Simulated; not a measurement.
## RbTbSe2: single point with PBE

Crystal: RbTbSe2.

```
Tb Rb Se
1.0
     2.10985    1.21812    7.87700
    -2.10985    1.21812    7.87700
     0.00000   -2.43624    7.87700
Tb Rb Se
1 1 2
Cartesian
  0.0000 0.0000 11.8155
  0.0000 0.0000 0.0000
  0.0000 0.0000 18.1316
  0.0000 0.0000 5.4994
```

| Quantity | Value |
| --- | --- |
| Program | unnamed code |
| Task | single point |
| Functional | PBE |
| Potentials or basis | built-in PAW |
| Cutoff | 420 eV (not typed: the program's choice for these potentials) |
| k mesh | 7 × 7 × 7 |
| Occupations | fermi-dirac, width 0.05 eV |
| Spin | collinear spin, ferromagnetic start |
| Starting moments | [6.0, 0.0, 0.0, 0.0] μB |

- Pressure: 1.5 GPa
- Net moment: 6.00 μB per cell
- Absolute moment: 6.00 μB per cell
- Site moments: Tb +5.86; Rb +0.00; Se +0.02 μB

Levels at points of the mesh, in eV from the valence-band top:
Spin up:
```
           k point  band 31  band 32  band 33  band 34  band 35  band 36
(0.00, 0.00, 0.00)    -0.68    -0.37    -0.37     2.44     2.65     2.65
```
Spin down:
```tsv
k point	band 25	band 26	band 27	band 28	band 29	band 30
(0.00, 0.00, 0.00)	-0.80	-0.80	-0.05	0.80	0.87	0.87
```

Run time: 37 s on 2 threads of Intel(R) Xeon(R) Processor @ 2.70GHz, with other jobs on the host, peak memory 0.6 GiB.

Caveat: the magnetic or orbital state may not be the lowest; odd divisions of the mesh miss points on the zone boundary, where band edges often lie, so the gap on the mesh can be too wide; spin-orbit coupling is left out, which moves the levels of the heavy elements; without U or exact exchange the f levels are misplaced, which can shift volumes. As with any semilocal functional, this PBE gap is likely too small.
